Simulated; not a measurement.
# RuPt4: a trial structure relaxed, part 2 of 3

The task: take a trial cell of RuPt4 to zero force and stress.

DFT PBE, scalar-relativistic, plane waves, PAW.

**3. Coarse relaxation**

Input file input.yaml:

```yaml
crystal:
  lattice:
    - [3.41446212, -3.63224509, 0.0]
    - [3.41446212, 3.63224509, 0.0]
    - [0.0, 0.0, 3.03805288]
  atoms:
    - { symbol: Ru, position: [0.0, 0.0, 0.0] }
    - { symbol: Pt, position: [0.27966765, 0.27966765, 0.0] }
    - { symbol: Pt, position: [0.18154614, 0.81845386, 0.5] }
    - { symbol: Pt, position: [0.81845386, 0.18154614, 0.5] }
    - { symbol: Pt, position: [0.72033235, 0.72033235, 0.0] }
basis:
  ecutwfc: 420
kpoints:
  mp_grid: { grid: [4, 4, 6] }
hamiltonian:
  xc: pbe
scf:
  occupations: { method: gaussian, width: 0.1 }
  lower_state_search: "off"
output:
  forces: true
  stress: true
  eigenvalues: true
relax:
  adjacent_minimum: "off"
  f_tol: 0.04
  max_steps: 70
  cell: { stress_tol: 0.4 }
```

Started as:

```bash
$ dft run input.yaml --threads 1 --pin off --max-ram 2560MiB --backend cpu --events-out ev --progress --plain --runs-dir out
```

Standard output:

```text
Warning: RAYON_NUM_THREADS=1 ignored (pool sized by the plan → 1); use --threads N
Engine: dft, aarch64-unknown-linux-gnu
Pseudopotentials: kind: paw
Pseudopotential: Ru, paw, valence charge 16, recommended cutoff 420 eV (normal), Ru.paw
Pseudopotential: Pt, paw, valence charge 18, recommended cutoff 420 eV (normal), Pt.paw
Functional definition: PBE
  parameter kappa = 0.804
  parameter beta = 0.06672455060314922
  exchange = pbe_x(kappa = kappa, mu = beta*pi^2/3)
  correlation = pbe_c(beta = beta)
Crystal: 5 atoms, lattice volume = 75.357 Å³
Basis set: ecut = 420 eV, 1473 PW (Γ), exchange–correlation on 72×72×48 points (8 copies of the dense FFT grid, shifted against one another)
Bands: 53, of which v1, the nominal top of the filled ones, is band 44 counted from 1 (43 counted from 0)
Symmetry: 8 space group operations
Space group: Cmmm (ITA 65), of the structure as read, at distance tolerance 4.2e-5 Å
k-points: 28 of 96
Non-local potential: Ru, projectors of the file, l = 0: 3, l = 1: 2, l = 2: 2, l = 3: 1
Non-local potential: Pt, projectors of the file, l = 0: 3, l = 1: 2, l = 2: 2, l = 3: 1
PAW form: soft (Blöchl's): semilocal exchange-correlation on the pseudo side does not see the compensation charge
PAW one-centre angular grid: Ru, 590 points (default); XC on 64 Gauss nodes
PAW one-centre angular grid: Pt, 590 points (default); XC on 64 Gauss nodes
Initial density: superposition of atomic densities (neutral atoms: chi_scale 0, normalization atom), corrected by the library's trained network
Initial wavefunctions: pseudopotential atomic-orbital guess
Functional: x = pbe(κ = 0.804, μ = 0.2195149727645171), c = pbe(β = 0.06672455060314922)
SCF iter   1: F=—  HF=-55944.317693 eV  |F-HF|=—  |Δ(HF+E_count)|=         —  Δρ=2.60e-2  dr2=5.09e-1  ethr=1.77e-3  ⟨swp⟩=6.7  Hψ=5488  notcnv=0  defer=2
preconditioner: auto → Kerker (q_TF=auto, 2.800 Å⁻¹)  [metal: Δε(μ)=0.070 eV  Ē_g=9.074 eV  σ=0.100 eV  W_gap=0.37  n_scr=34 (ndim 8)  ℏωp=29.6 eV  f_vac=0.000  D(μ)=3.69/eV (n_scr^D=38)]
SCF iter   2: F=—  HF=-55944.295998 eV  |F-HF|=—  |Δ(HF+E_count)|=   2.17e-2  Δρ=1.37e-2  dr2=1.68e-1  ethr=5.78e-4  ⟨swp⟩=1.7  Hψ=1750  notcnv=0  defer=6
SCF iter   3: F=—  HF=-55944.261416 eV  |F-HF|=—  |Δ(HF+E_count)|=   3.46e-2  Δρ=2.21e-3  dr2=4.88e-3  ethr=1.90e-4  ⟨swp⟩=2.1  Hψ=2219  notcnv=0  defer=6
SCF iter   4: F=—  HF=-55944.260570 eV  |F-HF|=—  |Δ(HF+E_count)|=   8.46e-4  Δρ=8.29e-4  dr2=6.70e-4  ethr=5.54e-6  ⟨swp⟩=2.0  Hψ=2480  notcnv=0  defer=6
SCF iter   5: F=—  HF=-55944.260504 eV  |F-HF|=—  |Δ(HF+E_count)|=   6.61e-5  Δρ=2.21e-4  dr2=5.68e-5  ethr=7.62e-7  ⟨swp⟩=2.1  Hψ=2144  notcnv=0  defer=6
SCF iter   6: F=—  HF=-55944.260506 eV  |F-HF|=—  |Δ(HF+E_count)|=   1.93e-6  Δρ=6.91e-5  dr2=6.93e-6  ethr=6.45e-8  ⟨swp⟩=2.1  Hψ=1774  notcnv=0  defer=8
SCF iter   7: F=—  HF=-55944.260505 eV  |F-HF|=—  |Δ(HF+E_count)|=   1.07e-6  Δρ=1.73e-5  dr2=2.47e-7  ethr=7.87e-9  ⟨swp⟩=2.0  Hψ=1840  notcnv=0  defer=8
SCF iter   8: F=-55944.260505 eV  HF=-55944.260505 eV  |F-HF|=2.87e-9  |Δ(HF+E_count)|=   1.43e-8  Δρ=4.60e-6  dr2=1.67e-8  ethr=1.14e-10  ⟨swp⟩=9.4  Hψ=5889  notcnv=0
SCF 1 converged in 8 iterations: F = -55944.260505 eV  dr2 = 1.67e-8
relax step   1: F+E_penalty+E_count = -55944.26050472 eV  Δ(F+E_penalty+E_count) = +0.000e0 eV  max|allowed force component| = 2.838e1 eV/Å  Δτ_max = 0.0000 Å  P = +178.872 GPa  Ω = 75.357 Å³  (8 SCF iters, dr2 threshold 1.00e-7 eV, accepted)
Crystal: 5 atoms, lattice volume = 82.834 Å³
Basis set: ecut = 420 eV, 1637 PW (Γ), exchange–correlation on 72×72×48 points (8 copies of the dense FFT grid, shifted against one another)
Initial density: handed on by an earlier stage of this run
Initial wavefunctions: those handed on with the density
iter 1 solved again at ethr=1.44e-3 eV; its pass at ethr=3.10e-3 eV (dr2=1.27e0 eV) is discarded
SCF iter   1: F=—  HF=-55961.753502 eV  |F-HF|=—  |Δ(HF+E_count)|=         —  Δρ=4.49e-2  dr2=1.26e0  ethr=1.44e-3  ⟨swp⟩=1.1  Hψ=7092  notcnv=0
preconditioner: auto → Kerker (q_TF=auto, 2.756 Å⁻¹)  [metal: Δε(μ)=0.019 eV  Ē_g=7.636 eV  σ=0.100 eV  W_gap=0.11  n_scr=34 (ndim 8)  ℏωp=28.3 eV  f_vac=0.000  D(μ)=5.24/eV (n_scr^D=56)]
SCF iter   2: F=—  HF=-55961.640671 eV  |F-HF|=—  |Δ(HF+E_count)|=   1.13e-1  Δρ=2.19e-2  dr2=3.11e-1  ethr=1.44e-3  ⟨swp⟩=2.0  Hψ=1687  notcnv=0
SCF iter   3: F=—  HF=-55961.607465 eV  |F-HF|=—  |Δ(HF+E_count)|=   3.32e-2  Δρ=2.53e-3  dr2=3.34e-3  ethr=3.54e-4  ⟨swp⟩=2.5  Hψ=2442  notcnv=0
SCF iter   4: F=—  HF=-55961.607545 eV  |F-HF|=—  |Δ(HF+E_count)|=   8.04e-5  Δρ=3.85e-4  dr2=1.92e-4  ethr=3.80e-6  ⟨swp⟩=2.2  Hψ=2169  notcnv=0
SCF iter   5: F=—  HF=-55961.607554 eV  |F-HF|=—  |Δ(HF+E_count)|=   8.35e-6  Δρ=9.08e-5  dr2=1.03e-5  ethr=2.19e-7  ⟨swp⟩=2.3  Hψ=2282  notcnv=0
SCF iter   6: F=—  HF=-55961.607553 eV  |F-HF|=—  |Δ(HF+E_count)|=   8.10e-7  Δρ=2.27e-5  dr2=6.65e-7  ethr=1.17e-8  ⟨swp⟩=2.2  Hψ=1942  notcnv=0
SCF iter   7: F=-55961.607553 eV  HF=-55961.607553 eV  |F-HF|=1.21e-8  |Δ(HF+E_count)|=   3.00e-8  Δρ=7.58e-6  dr2=5.39e-8  ethr=5.68e-10  ⟨swp⟩=6.9  Hψ=5318  notcnv=0
SCF 2 converged in 7 iterations: F = -55961.607553 eV  dr2 = 5.39e-8
relax step   2: F+E_penalty+E_count = -55961.60755285 eV  Δ(F+E_penalty+E_count) = -1.735e1 eV  max|allowed force component| = 1.007e1 eV/Å  Δτ_max = 0.1950 Å  P = +52.522 GPa  Ω = 82.834 Å³  energy of the carried Pulay correction = -6.696e-3 eV  (7 SCF iters, dr2 threshold 5.00e-7 eV, accepted)
Crystal: 5 atoms, lattice volume = 81.760 Å³
Basis set: ecut = 420 eV, 1567 PW (Γ), exchange–correlation on 72×72×48 points (8 copies of the dense FFT grid, shifted against one another)
iter 1 solved again at ethr=2.40e-4 eV; its pass at ethr=3.10e-3 eV (dr2=2.11e-1 eV) is discarded
SCF iter   1: F=—  HF=-55965.246588 eV  |F-HF|=—  |Δ(HF+E_count)|=         —  Δρ=2.47e-2  dr2=2.11e-1  ethr=2.40e-4  ⟨swp⟩=1.2  Hψ=6888  notcnv=0
preconditioner: auto → Kerker (q_TF=auto, 2.762 Å⁻¹)  [metal: Δε(μ)=0.007 eV  Ē_g=7.405 eV  σ=0.100 eV  W_gap=0.04  n_scr=38 (ndim 8)  ℏωp=28.5 eV  f_vac=0.000  D(μ)=7.51/eV (n_scr^D=86)]
SCF iter   2: F=—  HF=-55965.214194 eV  |F-HF|=—  |Δ(HF+E_count)|=   3.24e-2  Δρ=1.29e-2  dr2=6.39e-2  ethr=2.40e-4  ⟨swp⟩=1.0  Hψ=1484  notcnv=0
SCF iter   3: F=—  HF=-55965.202569 eV  |F-HF|=—  |Δ(HF+E_count)|=   1.16e-2  Δρ=1.43e-3  dr2=1.19e-3  ethr=7.27e-5  ⟨swp⟩=2.6  Hψ=2615  notcnv=0
SCF iter   4: F=—  HF=-55965.202493 eV  |F-HF|=—  |Δ(HF+E_count)|=   7.62e-5  Δρ=2.87e-4  dr2=9.46e-5  ethr=1.35e-6  ⟨swp⟩=2.2  Hψ=2528  notcnv=0
SCF iter   5: F=—  HF=-55965.202550 eV  |F-HF|=—  |Δ(HF+E_count)|=   5.70e-5  Δρ=1.01e-4  dr2=1.07e-5  ethr=1.07e-7  ⟨swp⟩=1.1  Hψ=1486  notcnv=0
SCF iter   6: F=-55965.202549 eV  HF=-55965.202549 eV  |F-HF|=8.58e-8  |Δ(HF+E_count)|=   1.07e-6  Δρ=2.66e-5  dr2=4.30e-7  ethr=5.68e-10  ⟨swp⟩=4.3  Hψ=6310  notcnv=0
SCF 3 converged in 6 iterations: F = -55965.202549 eV  dr2 = 4.30e-7
relax step   3: F+E_penalty+E_count = -55965.20254899 eV  Δ(F+E_penalty+E_count) = -3.595e0 eV  max|allowed force component| = 4.917e0 eV/Å  Δτ_max = 0.1946 Å  P = +31.406 GPa  Ω = 81.760 Å³  energy of the carried Pulay correction = -5.772e-3 eV  (6 SCF iters, dr2 threshold 5.00e-7 eV, accepted)
[... from here on, the SCF cycles and remarks between the steps are left out ...]
relax step   4: F+E_penalty+E_count = -55967.33077450 eV  Δ(F+E_penalty+E_count) = -2.128e0 eV  max|allowed force component| = 2.321e0 eV/Å  Δτ_max = 0.1539 Å  P = +10.071 GPa  Ω = 85.184 Å³  energy of the carried Pulay correction = -8.671e-3 eV  (7 SCF iters, dr2 threshold 5.00e-7 eV, accepted)
relax step   5: F+E_penalty+E_count = -55968.12211769 eV  Δ(F+E_penalty+E_count) = -7.913e-1 eV  max|allowed force component| = 8.535e-1 eV/Å  Δτ_max = 0.1123 Å  P = +4.761 GPa  Ω = 86.146 Å³  energy of the carried Pulay correction = -9.464e-3 eV  (7 SCF iters, dr2 threshold 5.00e-7 eV, accepted)
relax step   6: F+E_penalty+E_count = -55968.36008685 eV  Δ(F+E_penalty+E_count) = -2.380e-1 eV  max|allowed force component| = 3.581e-1 eV/Å  Δτ_max = 0.0314 Å  P = -4.950 GPa  Ω = 89.599 Å³  energy of the carried Pulay correction = -1.223e-2 eV  (7 SCF iters, dr2 threshold 5.00e-7 eV, accepted)
relax step   7: F+E_penalty+E_count = -55968.38932757 eV  Δ(F+E_penalty+E_count) = -2.924e-2 eV  max|allowed force component| = 3.567e-1 eV/Å  Δτ_max = 0.0092 Å  P = -2.572 GPa  Ω = 88.586 Å³  energy of the carried Pulay correction = -1.143e-2 eV  (6 SCF iters, dr2 threshold 5.00e-7 eV, accepted)
relax step   8: F+E_penalty+E_count = -55968.41716164 eV  Δ(F+E_penalty+E_count) = -2.783e-2 eV  max|allowed force component| = 6.956e-2 eV/Å  Δτ_max = 0.0353 Å  P = -0.041 GPa  Ω = 87.462 Å³  energy of the carried Pulay correction = -1.053e-2 eV  (6 SCF iters, dr2 threshold 5.00e-7 eV, accepted)
relax step   9: F+E_penalty+E_count = -55968.41773333 eV  Δ(F+E_penalty+E_count) = -5.717e-4 eV  max|allowed force component| = 2.507e-2 eV/Å  Δτ_max = 0.0065 Å  P = +0.135 GPa  Ω = 87.398 Å³  energy of the carried Pulay correction = -1.048e-2 eV  (6 SCF iters, dr2 threshold 3.02e-7 eV, accepted)
relax step  10: F+E_penalty+E_count = -55968.48052250 eV  Δ(F+E_penalty+E_count) = -6.279e-2 eV  max|allowed force component| = 2.291e-2 eV/Å  Δτ_max = 0.0000 Å  P = +1.557 GPa  Ω = 87.398 Å³  stress off target by 2.38e0 GPa  SCF on the basis re-selected at this cell (its energy is not comparable with the rows above)  (6 SCF iters)
relax step  11: F+E_penalty+E_count = -55968.48670260 eV  Δ(F+E_penalty+E_count) = -6.180e-3 eV  max|allowed force component| = 6.761e-3 eV/Å  Δτ_max = 0.0010 Å  P = +0.241 GPa  Ω = 88.021 Å³  energy of the carried Pulay correction = -2.812e-4 eV  (6 SCF iters, dr2 threshold 5.00e-7 eV, accepted)
relax step  12: F+E_penalty+E_count = -55968.48695136 eV  Δ(F+E_penalty+E_count) = -2.488e-4 eV  max|allowed force component| = 4.907e-3 eV/Å  Δτ_max = 0.0004 Å  P = +0.025 GPa  Ω = 88.142 Å³  energy of the carried Pulay correction = -3.360e-4 eV  (6 SCF iters, dr2 threshold 5.00e-7 eV, accepted)
iter 1 solved again at ethr=1.09e-7 eV; its pass at ethr=3.10e-3 eV (dr2=9.56e-5 eV) is discarded
SCF iter   1: F=—  HF=-55968.487201 eV  |F-HF|=—  |Δ(HF+E_count)|=         —  Δρ=7.28e-5  dr2=2.20e-7  ethr=1.09e-7  ⟨swp⟩=3.8  Hψ=9083  notcnv=0
SCF iter   2: F=—  HF=-55968.487265 eV  |F-HF|=—  |Δ(HF+E_count)|=   6.48e-5  Δρ=3.71e-5  dr2=5.40e-8  ethr=2.50e-10  ⟨swp⟩=2.7  Hψ=2692  notcnv=0
iter 3 did not close the SCF: its close was put off for the readings that it lacked (scf_convergence_deferred on its scf_iter line)
SCF iter   3: F=-55968.487271 eV  HF=-55968.487271 eV  |F-HF|=1.68e-8  |Δ(HF+E_count)|=   5.78e-6  Δρ=2.22e-6  dr2=5.30e-10  ethr=6.14e-11  ⟨swp⟩=2.6  Hψ=2613  notcnv=0
iter 4 did not close the SCF: its close was put off for the readings that it lacked (scf_convergence_deferred on its scf_iter line)
SCF iter   4: F=-55968.487271 eV  HF=-55968.487271 eV  |F-HF|=0.00e0  |Δ(HF+E_count)|=   1.68e-8  Δρ=2.80e-7  dr2=6.61e-11  ethr=1.00e-12  ⟨swp⟩=1.5  Hψ=1918  notcnv=0
iter 5 did not close the SCF: its close was put off for the readings that it lacked (scf_convergence_deferred on its scf_iter line)
SCF iter   5: F=-55968.487271 eV  HF=-55968.487271 eV  |F-HF|=2.18e-11  |Δ(HF+E_count)|=  2.18e-11  Δρ=9.83e-8  dr2=1.63e-11  ethr=1.00e-12  ⟨swp⟩=1.0  Hψ=1484  notcnv=0
iter 6 did not close the SCF: its close was put off for the readings that it lacked (scf_convergence_deferred on its scf_iter line)
SCF iter   6: F=-55968.487271 eV  HF=-55968.487271 eV  |F-HF|=0.00e0  |Δ(HF+E_count)|=  1.46e-11  Δρ=3.57e-8  dr2=2.35e-12  ethr=1.00e-12  ⟨swp⟩=1.0  Hψ=1484  notcnv=0
SCF iter   7: F=-55968.487271 eV  HF=-55968.487271 eV  |F-HF|=1.46e-11  |Δ(HF+E_count)|=  7.28e-12  Δρ=1.03e-8  dr2=1.04e-13  ethr=1.00e-12  ⟨swp⟩=1.1  Hψ=3082  notcnv=0
SCF 13 converged in 7 iterations: F = -55968.487271 eV  dr2 = 1.04e-13
relax step  13: F+E_penalty+E_count = -55968.48727110 eV  Δ(F+E_penalty+E_count) = -3.197e-4 eV  max|allowed force component| = 4.890e-3 eV/Å  Δτ_max = 0.0000 Å  P = +0.016 GPa  Ω = 88.142 Å³  stress off target by 6.03e-2 GPa  SCF on the basis re-selected at this cell (its energy is not comparable with the rows above)  (7 SCF iters)
basis re-selected at this cell: Δ(F+E_penalty+E_count) = -3.197e-4 eV, ΔP = -0.010 GPa vs the last step (what re-selecting the basis moved, of the pressure what is left beyond the Pulay correction that the steps carried, after the strain that the cell walked since its last selection, with what the two solves' SCF thresholds leave and, on support functions, any second-order correction that the steps lacked; it is no measure of the basis error at this ecutwfc). This SCF's stress stands 6.03e-2 GPa from its target on what of the cell is left free (relax.cell.stress_tol is 4.00e-1 GPa) and its largest allowed force component is 4.89e-3 eV/Å (relax.f_tol is 4.00e-2 eV/Å): within both
SCF converged after 7 iterations
Free energy (F): -55968.487271 eV
Harris-Foulkes:  -55968.487271 eV  (|F-HF|=1.46e-11)
Internal energy: -55968.445801 eV  (E = F + TS)
E sigma→0 (E₀):  -55968.466536 eV
Entropy (-TS):   -0.041470 eV (-8.294 meV/atom)
Fermi energy:    18.670204 eV
--- Per-component energies (eV) ---
  E_band       = -958.916350
  E_kinetic    = 3061.312301
  E_local      = -8959.904509  (includes V_loc(G=0)·N_el)
  E_nonlocal   = 1144.197191
  E_hartree    = 3309.931833
  E_xc         = -1234.442670
  E_vxc        = -1446.011547  (∫ρ·V_xc dr)
  E_paw        = -41277.875006  (= ΣΔE_a)
  E_vpaw       = -1378.374032  (= ΣTr[D̂ρ^β])
  E_aug_tail   = 0.000605  (compensation charges beyond the density's cutoff)
  E_ewald      = -12011.665547
  E_smearing   = -0.041470  (= −TS)
  E_closure    = 0.000000  (closes the sum)
  Σ components = -55968.487271   (vs F -55968.487271, Δ=0.00e0)
--- Forces (eV/Å), atoms counted from 1 ---
  atom   1  Ru     0.00000000     0.00000000     0.00000000
  atom   2  Pt     0.00488961    -0.00000000     0.00000000
  atom   3  Pt    -0.00000000    -0.00106443     0.00000000
  atom   4  Pt     0.00000000     0.00106443     0.00000000
  atom   5  Pt    -0.00488961     0.00000000     0.00000000
  max |Σ_I F_I| component: 2.17e-19 eV/Å
--- Stress (GPa, compression-positive) ---
        0.060320      -0.000000       0.000000
       -0.000000       0.009555      -0.000000
        0.000000      -0.000000      -0.022228
  P = ⅓ Tr σ = 0.0159 GPa (0.159 kbar)
--- Band table (eV; the first three rows and the last of 28) ---
  k-point 0: bands = ["-79.5965", "-79.5951", "-79.4936", "-79.4913", "-54.4331", "-34.0859", "-34.0490", "-33.8608", "-33.8583", "-33.7542", "-33.7447", "-33.6648", "-33.5641", "-33.5334", "-33.5316", "-33.5088", "-33.4426", "-24.4722", "-24.3899", "-24.1119", "9.9835", "12.0668", "12.2903", "12.5107", "13.3242", "13.6901", "13.8571", "14.4670", "14.5406", "15.0432", "15.5613", "15.9246", "16.0311", "16.3044", "16.6537", "16.6773", "16.7293", "16.8098", "16.8660", "17.8071", "17.9494", "18.0535", "18.1199", "18.7544", "18.7972", "18.8062", "19.1332", "19.7609", "19.7813", "20.2186", "20.9118", "23.4722", "25.3458"]
  k-point 1: bands = ["-79.5919", "-79.5908", "-79.4898", "-79.4871", "-54.4192", "-34.0700", "-34.0324", "-33.8886", "-33.8484", "-33.8391", "-33.8160", "-33.6435", "-33.6278", "-33.6141", "-33.5555", "-33.4938", "-33.4480", "-24.4594", "-24.3765", "-24.2456", "10.7374", "12.7920", "13.1242", "13.2786", "13.4970", "13.9548", "14.2455", "14.4998", "14.8750", "15.3178", "15.3725", "15.3925", "15.7301", "15.7429", "15.8115", "16.0012", "16.1937", "16.2814", "17.0303", "17.0323", "17.6479", "17.7680", "18.1014", "18.7013", "18.7265", "18.7447", "19.8225", "20.1127", "20.3472", "21.5101", "23.4936", "24.9104", "25.3359"]
  k-point 2: bands = ["-79.5826", "-79.5822", "-79.4820", "-79.4787", "-54.3913", "-34.0498", "-34.0207", "-34.0182", "-33.9935", "-33.8649", "-33.8290", "-33.7972", "-33.7634", "-33.5927", "-33.5486", "-33.4803", "-33.4670", "-24.5070", "-24.4340", "-24.3494", "12.2177", "13.1602", "13.2241", "13.9677", "14.0044", "14.2797", "14.3172", "14.5753", "14.6244", "14.7810", "14.8216", "15.1323", "15.1995", "15.3310", "15.8108", "15.9669", "17.0977", "17.4939", "17.6036", "17.6742", "17.7453", "17.9446", "18.3374", "18.4304", "18.7665", "18.9024", "20.8506", "21.5063", "21.9334", "23.9754", "24.6180", "26.7583", "26.9775"]
  k-point 27: bands = ["-79.5780", "-79.5780", "-79.4782", "-79.4745", "-54.3773", "-34.1098", "-34.1055", "-34.0428", "-33.9788", "-33.8830", "-33.8758", "-33.8190", "-33.8181", "-33.5549", "-33.5457", "-33.4860", "-33.4745", "-24.6351", "-24.4214", "-24.3359", "12.2440", "12.6300", "12.7898", "13.1458", "13.3192", "13.6144", "13.7694", "13.9807", "14.0379", "14.4714", "16.4943", "16.6373", "16.9670", "17.0988", "17.2162", "17.3464", "17.4285", "17.4452", "17.8461", "18.1217", "18.2661", "18.2731", "18.7003", "19.2746", "19.2848", "19.8506", "19.9651", "22.0219", "22.3552", "23.0917", "23.9777", "24.9482", "25.2660"]
--- Relaxed structure (11 steps of the walk, 11 accepted, 2 SCFs on fresh bases) ---
  F+E_penalty+E_count = -55968.48727110 eV   max|allowed force component| = 4.890e-3 eV/Å   (the final SCF, on the basis selected at the relaxed cell)
  cell:  # Å, volume = 88.1418 Å³
    - [3.92879952109887, -4.164675073735501, 0.0]
    - [3.92879952109887, 4.164675073735501, 0.0]
    - [0.0, 0.0, 2.6934619777827176]
  atoms:
    - { symbol: Ru, position: [1.6257656193080805e-18, 1.6257656193080805e-18, 0.0] }
    - { symbol: Pt, position: [0.31843088457029994, 0.31843088457029994, 0.0] }
    - { symbol: Pt, position: [0.2665145001962945, 0.7334854998037054, 0.49999999999999994] }
    - { symbol: Pt, position: [0.7334854998037054, 0.2665145001962945, 0.49999999999999994] }
    - { symbol: Pt, position: [0.6815691154296999, 0.6815691154296999, 0.0] }
```

Wall time 2.7 min (1 thread of Arm Neoverse N1, shared host); peak memory 0.41 GiB.

Step by step:

| step | E - E(step 1) (eV/cell) | largest force component (eV/Å) | pressure (GPa) | volume (Å³) |
| --- | --- | --- | --- | --- |
| 1 | 0.0000 | 28.3777 | 178.87 | 75.36 |
| 2 | -17.3470 | 10.0732 | 52.52 | 82.83 |
| 3 | -20.9420 | 4.9173 | 31.41 | 81.76 |
| 4 | -23.0703 | 2.3213 | 10.07 | 85.18 |
| 5 | -23.8616 | 0.8535 | 4.76 | 86.15 |
| 6 | -24.0996 | 0.3581 | -4.95 | 89.60 |
| 7 | -24.1288 | 0.3567 | -2.57 | 88.59 |
| 8 | -24.1567 | 0.0696 | -0.04 | 87.46 |
| 9 | -24.1572 | 0.0251 | 0.13 | 87.40 |
| 10 | -24.2200 | 0.0229 | 1.56 | 87.40 |
| 11 | -24.2262 | 0.0068 | 0.24 | 88.02 |
| 12 | -24.2264 | 0.0049 | 0.03 | 88.14 |
| 13 | -24.2268 | 0.0049 | 0.02 | 88.14 |

Step 1 is the start. Steps 10, 13 each repeat the geometry before them on a plane-wave basis chosen anew, so the energy can jump there without any move.

Lengths and angles in the start's conventional setting:

|  | before | after | change |
| --- | --- | --- | --- |
| a (Å) | 6.829 | 7.858 | +15.1 % |
| b (Å) | 7.264 | 8.329 | +14.7 % |
| c (Å) | 3.038 | 2.693 | -11.3 % |
| volume (Å³/atom) | 15.07 | 17.63 | +17.0 % |
| shortest distance (Å) | 1.910 | 2.502 | +31.0 % |
| space group (0.01 Å) | Cmmm | Cmmm | same |

Forces and stress were held to the start's 8 operations: a distortion of lower symmetry was not tested.

**4. Spin check on a coarse mesh**

Input file input.yaml:

```yaml
crystal:
  lattice:
    - [3.9287995211, -4.1646750737, 0.0]
    - [3.9287995211, 4.1646750737, 0.0]
    - [0.0, 0.0, 2.6934619778]
  atoms:
    - { symbol: Ru, position: [0.0, 0.0, 0.0], spin: 1.0 }
    - { symbol: Pt, position: [0.3184308846, 0.3184308846, 0.0] }
    - { symbol: Pt, position: [0.2665145002, 0.7334854998, 0.5] }
    - { symbol: Pt, position: [0.7334854998, 0.2665145002, 0.5] }
    - { symbol: Pt, position: [0.6815691154, 0.6815691154, 0.0] }
basis:
  ecutwfc: 420
kpoints:
  mp_grid: { grid: [4, 4, 6] }
hamiltonian:
  xc: pbe
scf:
  occupations: { method: gaussian, width: 0.1 }
  lower_state_search: "off"
output:
  forces: true
  stress: true
  eigenvalues: true
  populations: true
magnetization:
  spin_polarized: true
```

Started as:

```bash
$ dft run input.yaml --threads 1 --pin off --max-ram 2560MiB --backend cpu --events-out ev --progress --plain --runs-dir out
```

Standard output, shortened:

```text
[...]
SCF converged after 21 iterations
Magnetization: 0.0002 μB (44.0001 up, 43.9999 down)
Absolute magnetization: 0.0002 μB (∫|ρ↑−ρ↓|, with the PAW one-centre terms)
Spin contamination: 0.0000 ħ² per cell (⟨S²⟩ above its minimum at these occupations)
[...]
       -0.000000       0.009523      -0.000000
        0.000000      -0.000000      -0.022263
  P = ⅓ Tr σ = 0.0159 GPa (0.159 kbar)
--- Band table (eV; the first three rows and the last of 56) ---
[...]
--- Löwdin populations: 5 sites ---
  site symbol       q [e]    m [muB]
     0     Ru     16.0131     0.0001
     1     Pt     17.8663     0.0000
     2     Pt     17.8569     0.0000
     3     Pt     17.8569     0.0000
     4     Pt     17.8663     0.0000
  spilling = 0.006144 (of n_electrons = 88.000000)
```

It took 67 s on 1 thread of Arm Neoverse N1, shared host; peak memory 0.47 GiB.

Per atom:

| atom | Löwdin electrons |
| --- | --- |
| Ru1 | 16.01 |
| Pt2 | 17.87 |
| Pt3 | 17.86 |
| Pt4 | 17.86 |
| Pt5 | 17.87 |

The Löwdin counts miss 0.54 of the 88 electrons, which the atomic orbitals do not span, so they are no charges.

The same cell is solved with trial moments on Ru. The largest site moment that stays is 0.00 μB and the cell's total 0.00 μB. The workflow keeps spin only above 0.25 μB on a site, so the next run goes without spin.

(Continued in part 3 of 3.)
